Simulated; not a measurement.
**NiPS3 (C2/m): further runs on one cell**

Aim: for NiPS3 (C2/m) in the cell below, make these runs: field gradients and densities at the nuclei; the cell as listed in the source, atoms relaxed.

Program: an electronic-structure code. Level of theory: DFT PBE, scalar-relativistic, plane waves, PAW. These are calculated values, not measurements.

The runs add the D3(BJ) dispersion term to the functional named.

## (1) Starting point

The structure is monoclinic, space group C2/m (No. 12). The conventional cell has a = 5.756 Å, b = 9.972 Å, c = 6.456 Å, α = 90.00°, β = 107.18°, γ = 90.00°. Ni (site symmetry 2) is surrounded by 6 S at 2.40 to 2.41 Å. P (site symmetry m) is surrounded by 3 S at 2.04 to 2.05 Å and 1 P at 2.18 Å. S (site symmetry 1) has 1 P at 2.04 Å and 2 Ni at 2.40 to 2.41 Å as nearest neighbours. Around S (site symmetry m) lie 1 P at 2.05 Å and 2 Ni at 2.41 Å.

Coordinates:

```
CELL_PARAMETERS angstrom
2.87820 -4.98589 -0.00021
2.87820 4.98589 -0.00021
-1.90651 0.00000 6.16828
ATOMIC_POSITIONS crystal
Ni 0.33293 0.66707 0.00000
Ni 0.66707 0.33293 0.00000
P 0.05948 0.05948 0.17650
P 0.94052 0.94052 0.82350
S 0.08138 0.42925 0.24405
S 0.57075 0.91862 0.75595
S 0.26659 0.26659 0.75628
S 0.73341 0.73341 0.24372
S 0.42925 0.08138 0.24405
S 0.91862 0.57075 0.75595
```

This cell comes from an earlier session at PBE: 17.703 Å³/atom at 0.01 GPa, on a 8×8×6 mesh. The large moments point both ways and cancel.

## (2) Field gradients and densities at the nuclei

The input, input.yaml:

```yaml
crystal:
  lattice:
    - [2.878202403, -4.9858932838, -0.0002142994]
    - [2.878202403, 4.9858932838, -0.0002142994]
    - [-1.9065130929, 0.0, 6.1682827059]
  atoms:
    - { symbol: Ni, position: [0.332930196, 0.667069804, 0.0], spin: 1.22 }
    - { symbol: Ni, position: [0.6670698025, 0.3329301975, 0.0], spin: -1.22 }
    - { symbol: P, position: [0.059482239, 0.0594822377, 0.1764974893] }
    - { symbol: P, position: [0.9405177623, 0.940517761, 0.8235025107] }
    - { symbol: S, position: [0.0813768428, 0.4292451026, 0.2440543376] }
    - { symbol: S, position: [0.5707548974, 0.9186231572, 0.7559456624] }
    - { symbol: S, position: [0.2665917919, 0.2665917502, 0.7562775242] }
    - { symbol: S, position: [0.7334082498, 0.7334082081, 0.2437224758] }
    - { symbol: S, position: [0.4292451513, 0.0813769329, 0.2440543458] }
    - { symbol: S, position: [0.9186230671, 0.5707548487, 0.7559456542] }
basis:
  ecutwfc: 420
  ecutrho_ratio: 4
kpoints:
  mp_grid: { grid: [8, 8, 6] }
hamiltonian:
  xc: pbe
  dispersion: d3bj
scf:
  occupations: { method: gaussian, width: 0.05 }
  lower_state_search: "off"
output:
  forces: true
  stress: true
  eigenvalues: true
  populations: true
  efg:
    contact_densities: true
    quadrupole_moments_barn: { Ni: 0.162, S: -0.0694 }
magnetization:
  spin_polarized: true
checkpoint:
  read: start.run
  write: ck
  compress: false
  write_wavefunctions: false
  write_every: 100000
```

start.run is the folder with the converged state of an earlier run on this cell.

The run is started by

```
$ dft run input.yaml --threads 4 --pin off --max-ram 10240MiB --backend cpu --events-out ev --progress --plain --runs-dir out
```

Standard output:

```text
Warning: checkpoint.read: spin seed differs: saved f461575e13ba…, current 358864670763…; the loaded state replaces the seed-built initial guess (but the starting_ns of a DFT+U solve that opens without the state's occupation matrices), so the run may converge into the producing seed's basin, or, where the symmetry group that follows from this deck's starting moments and starting_ns does not hold the saved magnetisation, lose that magnetisation at its first build. Where atoms have moved since the state was saved, this difference can also decide whether moments are moved with them. A self-consistent run of this deck without the state starts from its starting moments and, under a DFT+U term, its starting_ns
Warning: RAYON_NUM_THREADS=4 ignored (pool sized by the plan → 4); use --threads N
Engine: dft, aarch64-unknown-linux-gnu
Pseudopotentials: kind: paw
Pseudopotential: Ni, paw, valence charge 18, recommended cutoff 420 eV (normal), Ni.paw
Pseudopotential: P, paw, valence charge 5, recommended cutoff 420 eV (normal), P.paw
Pseudopotential: S, paw, valence charge 6, recommended cutoff 420 eV (normal), S.paw
Functional definition: PBE
  parameter kappa = 0.804
  parameter beta = 0.06672455060314922
  exchange = pbe_x(kappa = kappa, mu = beta*pi^2/3)
  correlation = pbe_c(beta = beta)
Crystal: 10 atoms, lattice volume = 177.031 Å³
Basis set: ecut = 420 eV, 3501 PW (Γ), exchange–correlation on 80×80×90 points (8 copies of the dense FFT grid, shifted against one another)
Bands: 53, of which v1, the nominal top of the filled ones, is band 41 counted from 1 (40 counted from 0)
Symmetry: 2 space group operations
Space group: C2 (ITA 5), of the structure as read, at distance tolerance 5.6e-5 Å
Magnetic group: BNS 12.61 (UNI 68), of the structure as read, at distance tolerance 5.6e-5 Å
k-points: 114 of 384 (time reversal used)
Non-local potential: Ni, projectors of the file, l = 0: 3, l = 1: 2, l = 2: 3, l = 3: 1
Non-local potential: P, projectors of the file, l = 0: 2, l = 1: 2, l = 2: 2
Non-local potential: S, projectors of the file, l = 0: 2, l = 1: 2, l = 2: 2
PAW form: soft (Blöchl's): semilocal exchange-correlation on the pseudo side does not see the compensation charge
PAW one-centre angular grid: Ni, 590 points (default); XC on 64 Gauss nodes
PAW one-centre angular grid: P, 110 points (default); XC on 64 Gauss nodes
PAW one-centre angular grid: S, 110 points (default); XC on 64 Gauss nodes
Initial density: read from a saved state, or passed on in memory by an earlier SCF of this step, an earlier step, the calling program or the single point that the run made first
Stability of the state it starts from, as read at its close in the collinear treatment: not read negative (Ritz values of 1 − χ₀K, real part plus size of imaginary part, from 0.81 to 1.0, by its mixing steps under the symmetry group of the SCF that read it); its run was given moments
Starting moments: Σ|m| = 2.44 μB on 2 of 10 sites; this step starts from the density that it was given
Initial wavefunctions: pseudopotential atomic-orbital guess
Functional: x = pbe(κ = 0.804, μ = 0.2195149727645171), c = pbe(β = 0.06672455060314922)
iter 1 solved again at ethr=6.17e-6 eV; its pass at ethr=3.10e-3 eV (dr2=5.06e-3 eV) is discarded
SCF iter   1: F=—  HF=-18608.912596 eV  |F-HF|=—  |Δ(HF+E_count)|=         —  Δρ=4.04e-6 (↑4.04e-6 ↓4.03e-6)  dr2=7.93e-8  dr2_m=2.09e-10  M=0.000 μB ∫|m|=3.030 μB  β_m=0.30  ethr=6.17e-6  ⟨swp⟩=3.7  Hψ=91642  notcnv=0
eigensolver tolerance schedule: the retry pair's looser diagonalisation over-reported the residual by 63749.11 of it (diagonalisation noise at an unbounded share of the residual, at the tolerance the schedule requests for it); recorded, not acted on — ethr = c·dr2/N_el stays at c = 1.0e-1
preconditioner: auto → Resta (q_TF=auto, 2.400 Å⁻¹)  ε∞=7.2  [insulator: Δε(μ)=0.487 eV  Ē_g=9.115 eV  σ=0.050 eV  W_gap=1.00  n_scr=42 (ndim 8)  ℏωp=22.7 eV  f_vac=0.021  D(μ)=0.00/eV (n_scr^D=0)  ε∞_Penn≈7.2]
spin=Collinear: Resta preconditioning applied to the charge; magnetization (m = ρ↑ − ρ↓) channel mixes plain (no charge-response kernel on spin).
SCF iter   2: F=—  HF=-18608.912628 eV  |F-HF|=—  |Δ(HF+E_count)|=   3.19e-5  Δρ=1.90e-6 (↑1.90e-6 ↓1.85e-6)  dr2=1.62e-8  dr2_m=4.05e-10  M=0.000 μB ∫|m|=3.030 μB  β_m=0.26  ethr=9.67e-11  ⟨swp⟩=12.2  Hψ=72152  notcnv=0
SCF iter   3: F=-18608.912628 eV  HF=-18608.912628 eV  |F-HF|=3.43e-9  |Δ(HF+E_count)|=   2.22e-9  Δρ=8.44e-7 (↑8.44e-7 ↓8.35e-7)  dr2=4.94e-9  dr2_m=5.08e-11  M=0.000 μB ∫|m|=3.030 μB  ethr=1.97e-11  ⟨swp⟩=2.0  Hψ=31118  notcnv=0
SCF 1 converged in 3 iterations: F = -18608.912628 eV  dr2 = 4.94e-9
SCF converged after 3 iterations
Magnetization: 0.0000 μB (41.0000 up, 41.0000 down)
Absolute magnetization: 3.0302 μB (∫|ρ↑−ρ↓|, with the PAW one-centre terms)
Spin contamination: 1.5865 ħ² per cell (⟨S²⟩ above its minimum at these occupations)
Per-site moments (μB) at R_I (Å): [(1.1103757505537455, 0.991925458743721), (-1.1103757213066485, 0.991925346162982), (-2.0248432928978636e-8, 0.8432355324978693), (-2.0248432882255928e-8, 0.8432355324978693), (-0.0016448982997099982, 0.8432355324978693), (-0.0016448982997102188, 0.8432355324978693), (1.8801870244810975e-8, 0.8446490420118471), (1.880187020122741e-8, 0.8446490420118471), (0.00164494047524405, 0.843235537307731), (0.001644940475244065, 0.8432355373077307)]
Free energy (F): -18608.912628 eV
Harris-Foulkes:  -18608.912628 eV  (|F-HF|=3.43e-9)
Internal energy: -18608.912628 eV  (E = F + TS)
E sigma→0 (E₀):  -18608.912628 eV
Fermi energy:    8.232680 eV
--- Per-component energies (eV) ---
  E_band       = -892.880073
  E_kinetic    = 1350.376873
  E_local      = -12808.314444  (includes V_loc(G=0)·N_el)
  E_nonlocal   = 1519.225789
  E_hartree    = 5508.303563
  E_xc         = -875.491644
  E_vxc        = -865.239894  (∫ρ·V_xc dr)
  E_paw        = -8006.033792  (= ΣΔE_a)
  E_vpaw       = -1105.539489  (= ΣTr[D̂ρ^β])
  E_aug_tail   = 0.001037  (compensation charges beyond the density's cutoff)
  E_ewald      = -5293.519900
  E_disp       = -3.460110  (pairwise vdW)
  E_smearing   = -0.000000  (= −TS)
  E_closure    = -0.000000  (closes the sum)
  Σ components = -18608.912628   (vs F -18608.912628, Δ=0.00e0)
--- Forces (eV/Å), atoms counted from 1 ---
  atom   1  Ni     0.00000000    -0.00485313    -0.00000000
  atom   2  Ni    -0.00000000     0.00485289     0.00000000
  atom   3  P     -0.00093293    -0.00000016     0.00429012
  atom   4  P      0.00093293    -0.00000016    -0.00429012
  atom   5  S      0.00133499     0.00387904    -0.00175222
  atom   6  S     -0.00133499     0.00387904     0.00175222
  atom   7  S      0.00824017     0.00000134     0.00277200
  atom   8  S     -0.00824017     0.00000134    -0.00277200
  atom   9  S      0.00133243    -0.00388014    -0.00175264
  atom  10  S     -0.00133243    -0.00388014     0.00175264
  max |Σ_I F_I| component: 6.12e-8 eV/Å
--- Stress (GPa, compression-positive) ---
        0.012382      -0.000000       0.004453
       -0.000000       0.018135       0.000000
        0.004452       0.000000      -0.006864
  P = ⅓ Tr σ = 0.0079 GPa (0.079 kbar)
--- PAW observables at the nuclei: V_zz in 10²¹ V/m², potentials from the cell's mean, atoms counted from 1 ---
  atom   1  Ni V_zz =    +0.581121   η = 0.1978   by run symmetry: allowed   C_q = +2.2763 MHz
            electrostatic potential = -3566.265869 V   contact ρ = 130393.063993 e/Å³   contact ρ_s (e/Å³): all electrons -1.416778, valence +1.824478
  atom   2  Ni V_zz =    +0.581125   η = 0.1978   by run symmetry: allowed   C_q = +2.2764 MHz
            electrostatic potential = -3566.265846 V   contact ρ = 130393.064020 e/Å³   contact ρ_s (e/Å³): all electrons +1.416775, valence -1.824481
  atom   3  P  V_zz =    -1.848372   η = 0.0944   by run symmetry: allowed
            electrostatic potential = -1491.983365 V   contact ρ = 16017.878864 e/Å³   contact ρ_s (e/Å³): all electrons -0.000000, valence -0.000000
  atom   4  P  V_zz =    -1.848372   η = 0.0944   by run symmetry: allowed
            electrostatic potential = -1491.983365 V   contact ρ = 16017.878864 e/Å³   contact ρ_s (e/Å³): all electrons -0.000000, valence -0.000000
  atom   5  S  V_zz =   +16.744868   η = 0.1626   by run symmetry: allowed   C_q = -28.0993 MHz
            electrostatic potential = -1633.260032 V   contact ρ = 19772.077054 e/Å³   contact ρ_s (e/Å³): all electrons -0.032063, valence -0.032177
  atom   6  S  V_zz =   +16.744868   η = 0.1626   by run symmetry: allowed   C_q = -28.0993 MHz
            electrostatic potential = -1633.260032 V   contact ρ = 19772.077054 e/Å³   contact ρ_s (e/Å³): all electrons -0.032063, valence -0.032177
  atom   7  S  V_zz =   +16.602134   η = 0.1360   by run symmetry: allowed   C_q = -27.8598 MHz
            electrostatic potential = -1633.231566 V   contact ρ = 19771.919357 e/Å³   contact ρ_s (e/Å³): all electrons -0.000001, valence -0.000001
  atom   8  S  V_zz =   +16.602134   η = 0.1360   by run symmetry: allowed   C_q = -27.8598 MHz
            electrostatic potential = -1633.231566 V   contact ρ = 19771.919357 e/Å³   contact ρ_s (e/Å³): all electrons -0.000001, valence -0.000001
  atom   9  S  V_zz =   +16.744869   η = 0.1626   by run symmetry: allowed   C_q = -28.0993 MHz
            electrostatic potential = -1633.260033 V   contact ρ = 19772.077055 e/Å³   contact ρ_s (e/Å³): all electrons +0.032062, valence +0.032177
  atom  10  S  V_zz =   +16.744869   η = 0.1626   by run symmetry: allowed   C_q = -28.0993 MHz
            electrostatic potential = -1633.260033 V   contact ρ = 19772.077055 e/Å³   contact ρ_s (e/Å³): all electrons +0.032062, valence +0.032177
--- Band table (eV; the first three rows and the last of 228) ---
  k-point 0 ↑: bands = ["-96.0953", "-94.6884", "-56.5420", "-56.4522", "-56.4502", "-55.1231", "-55.1063", "-55.1059", "-8.7789", "-7.2105", "-5.3037", "-5.2888", "-5.0758", "-5.0654", "-3.0110", "-0.8550", "0.6534", "1.3652", "1.5020", "1.6990", "1.8885", "2.7069", "3.9918", "4.1930", "4.2003", "4.5205", "4.9760", "4.9886", "5.4472", "5.4827", "5.9306", "5.9315", "6.1528", "6.1952", "6.4330", "6.4373", "6.7396", "6.9322", "6.9718", "7.5496", "7.6825", "8.7745", "8.8582", "10.2337", "10.5789", "11.1020", "11.2804", "11.7524", "12.3153", "12.9985", "13.0219", "13.6223", "13.8953"]
  k-point 1 ↑: bands = ["-96.0953", "-94.6884", "-56.5420", "-56.4522", "-56.4502", "-55.1231", "-55.1063", "-55.1058", "-8.7515", "-7.2668", "-5.3039", "-5.2887", "-5.0757", "-5.0653", "-2.9715", "-0.8749", "0.7704", "1.3901", "1.4512", "1.7619", "1.8544", "2.7057", "3.9438", "4.1486", "4.2756", "4.5471", "4.9918", "5.0283", "5.3432", "5.4443", "5.6704", "5.9250", "5.9307", "6.3748", "6.4217", "6.4349", "6.8444", "6.9314", "6.9595", "7.5988", "7.6574", "8.8067", "8.8446", "10.2539", "10.6414", "11.1890", "11.2768", "11.6569", "12.5456", "12.8292", "13.1065", "13.7704", "13.8084"]
  k-point 2 ↑: bands = ["-96.0953", "-94.6884", "-56.5420", "-56.4522", "-56.4502", "-55.1231", "-55.1063", "-55.1058", "-8.6909", "-7.3830", "-5.3035", "-5.2886", "-5.0764", "-5.0650", "-2.8948", "-0.9126", "1.0361", "1.3913", "1.4525", "1.7725", "1.8485", "2.7054", "3.9428", "4.1712", "4.2754", "4.3682", "4.9039", "5.0263", "5.1918", "5.4165", "5.4559", "5.9158", "5.9265", "6.3815", "6.4130", "6.4272", "6.9036", "6.9254", "6.9689", "7.5968", "7.6908", "8.8142", "8.8682", "10.2971", "10.7368", "11.1868", "11.3673", "11.6537", "12.5084", "12.8151", "13.0996", "13.7974", "14.0253"]
  k-point 113 ↓: bands = ["-96.0953", "-94.6884", "-56.5420", "-56.4522", "-56.4502", "-55.1231", "-55.1063", "-55.1058", "-8.3402", "-7.1106", "-6.1481", "-5.6002", "-5.5030", "-5.3274", "-1.9734", "-0.6257", "1.2575", "1.6490", "2.0287", "2.3303", "2.8221", "3.3970", "3.6674", "3.9457", "4.1288", "4.3046", "4.4970", "4.5171", "4.8868", "4.9718", "5.3921", "5.7108", "5.7164", "6.0213", "6.0464", "6.3261", "6.7391", "6.8070", "7.0289", "7.3444", "7.6203", "8.6778", "8.7122", "10.2942", "10.5956", "11.1346", "11.6553", "11.7097", "11.9913", "12.7122", "13.4702", "13.4815", "14.1797"]
--- Löwdin populations: 10 sites ---
  site symbol       q [e]    m [muB]
     0     Ni     17.2710     1.0492
     1     Ni     17.2710    -1.0492
     2      P      4.2895    -0.0000
     3      P      4.2895    -0.0000
     4      S      6.2930    -0.0025
     5      S      6.2930    -0.0025
     6      S      6.3099     0.0000
     7      S      6.3099     0.0000
     8      S      6.2930     0.0025
     9      S      6.2930     0.0025
  spilling = 0.013261 (of n_electrons = 82.000000)
```

Wall time 63 s (4 threads of Arm Neoverse V1, shared host); peak memory 1.5 GiB.

This gives: volume 17.703 Å³/atom, pressure 0.01 GPa, mesh gap 0.49 eV, moments in the atoms' spheres Ni 1.11, -1.11 μB.

```tsv
site	Vzz (10²¹ V/m²)	η	isotope	CQ (MHz)
Ni1	0.581	0.20	61Ni	2.28
Ni2	0.581	0.20	61Ni	2.28
P3	-1.848	0.09	-	-
P4	-1.848	0.09	-	-
S5	16.745	0.16	33S	-28.10
S6	16.745	0.16	33S	-28.10
S7	16.602	0.14	33S	-27.86
S8	16.602	0.14	33S	-27.86
S9	16.745	0.16	33S	-28.10
S10	16.745	0.16	33S	-28.10
```

[end of part 1 of 2]
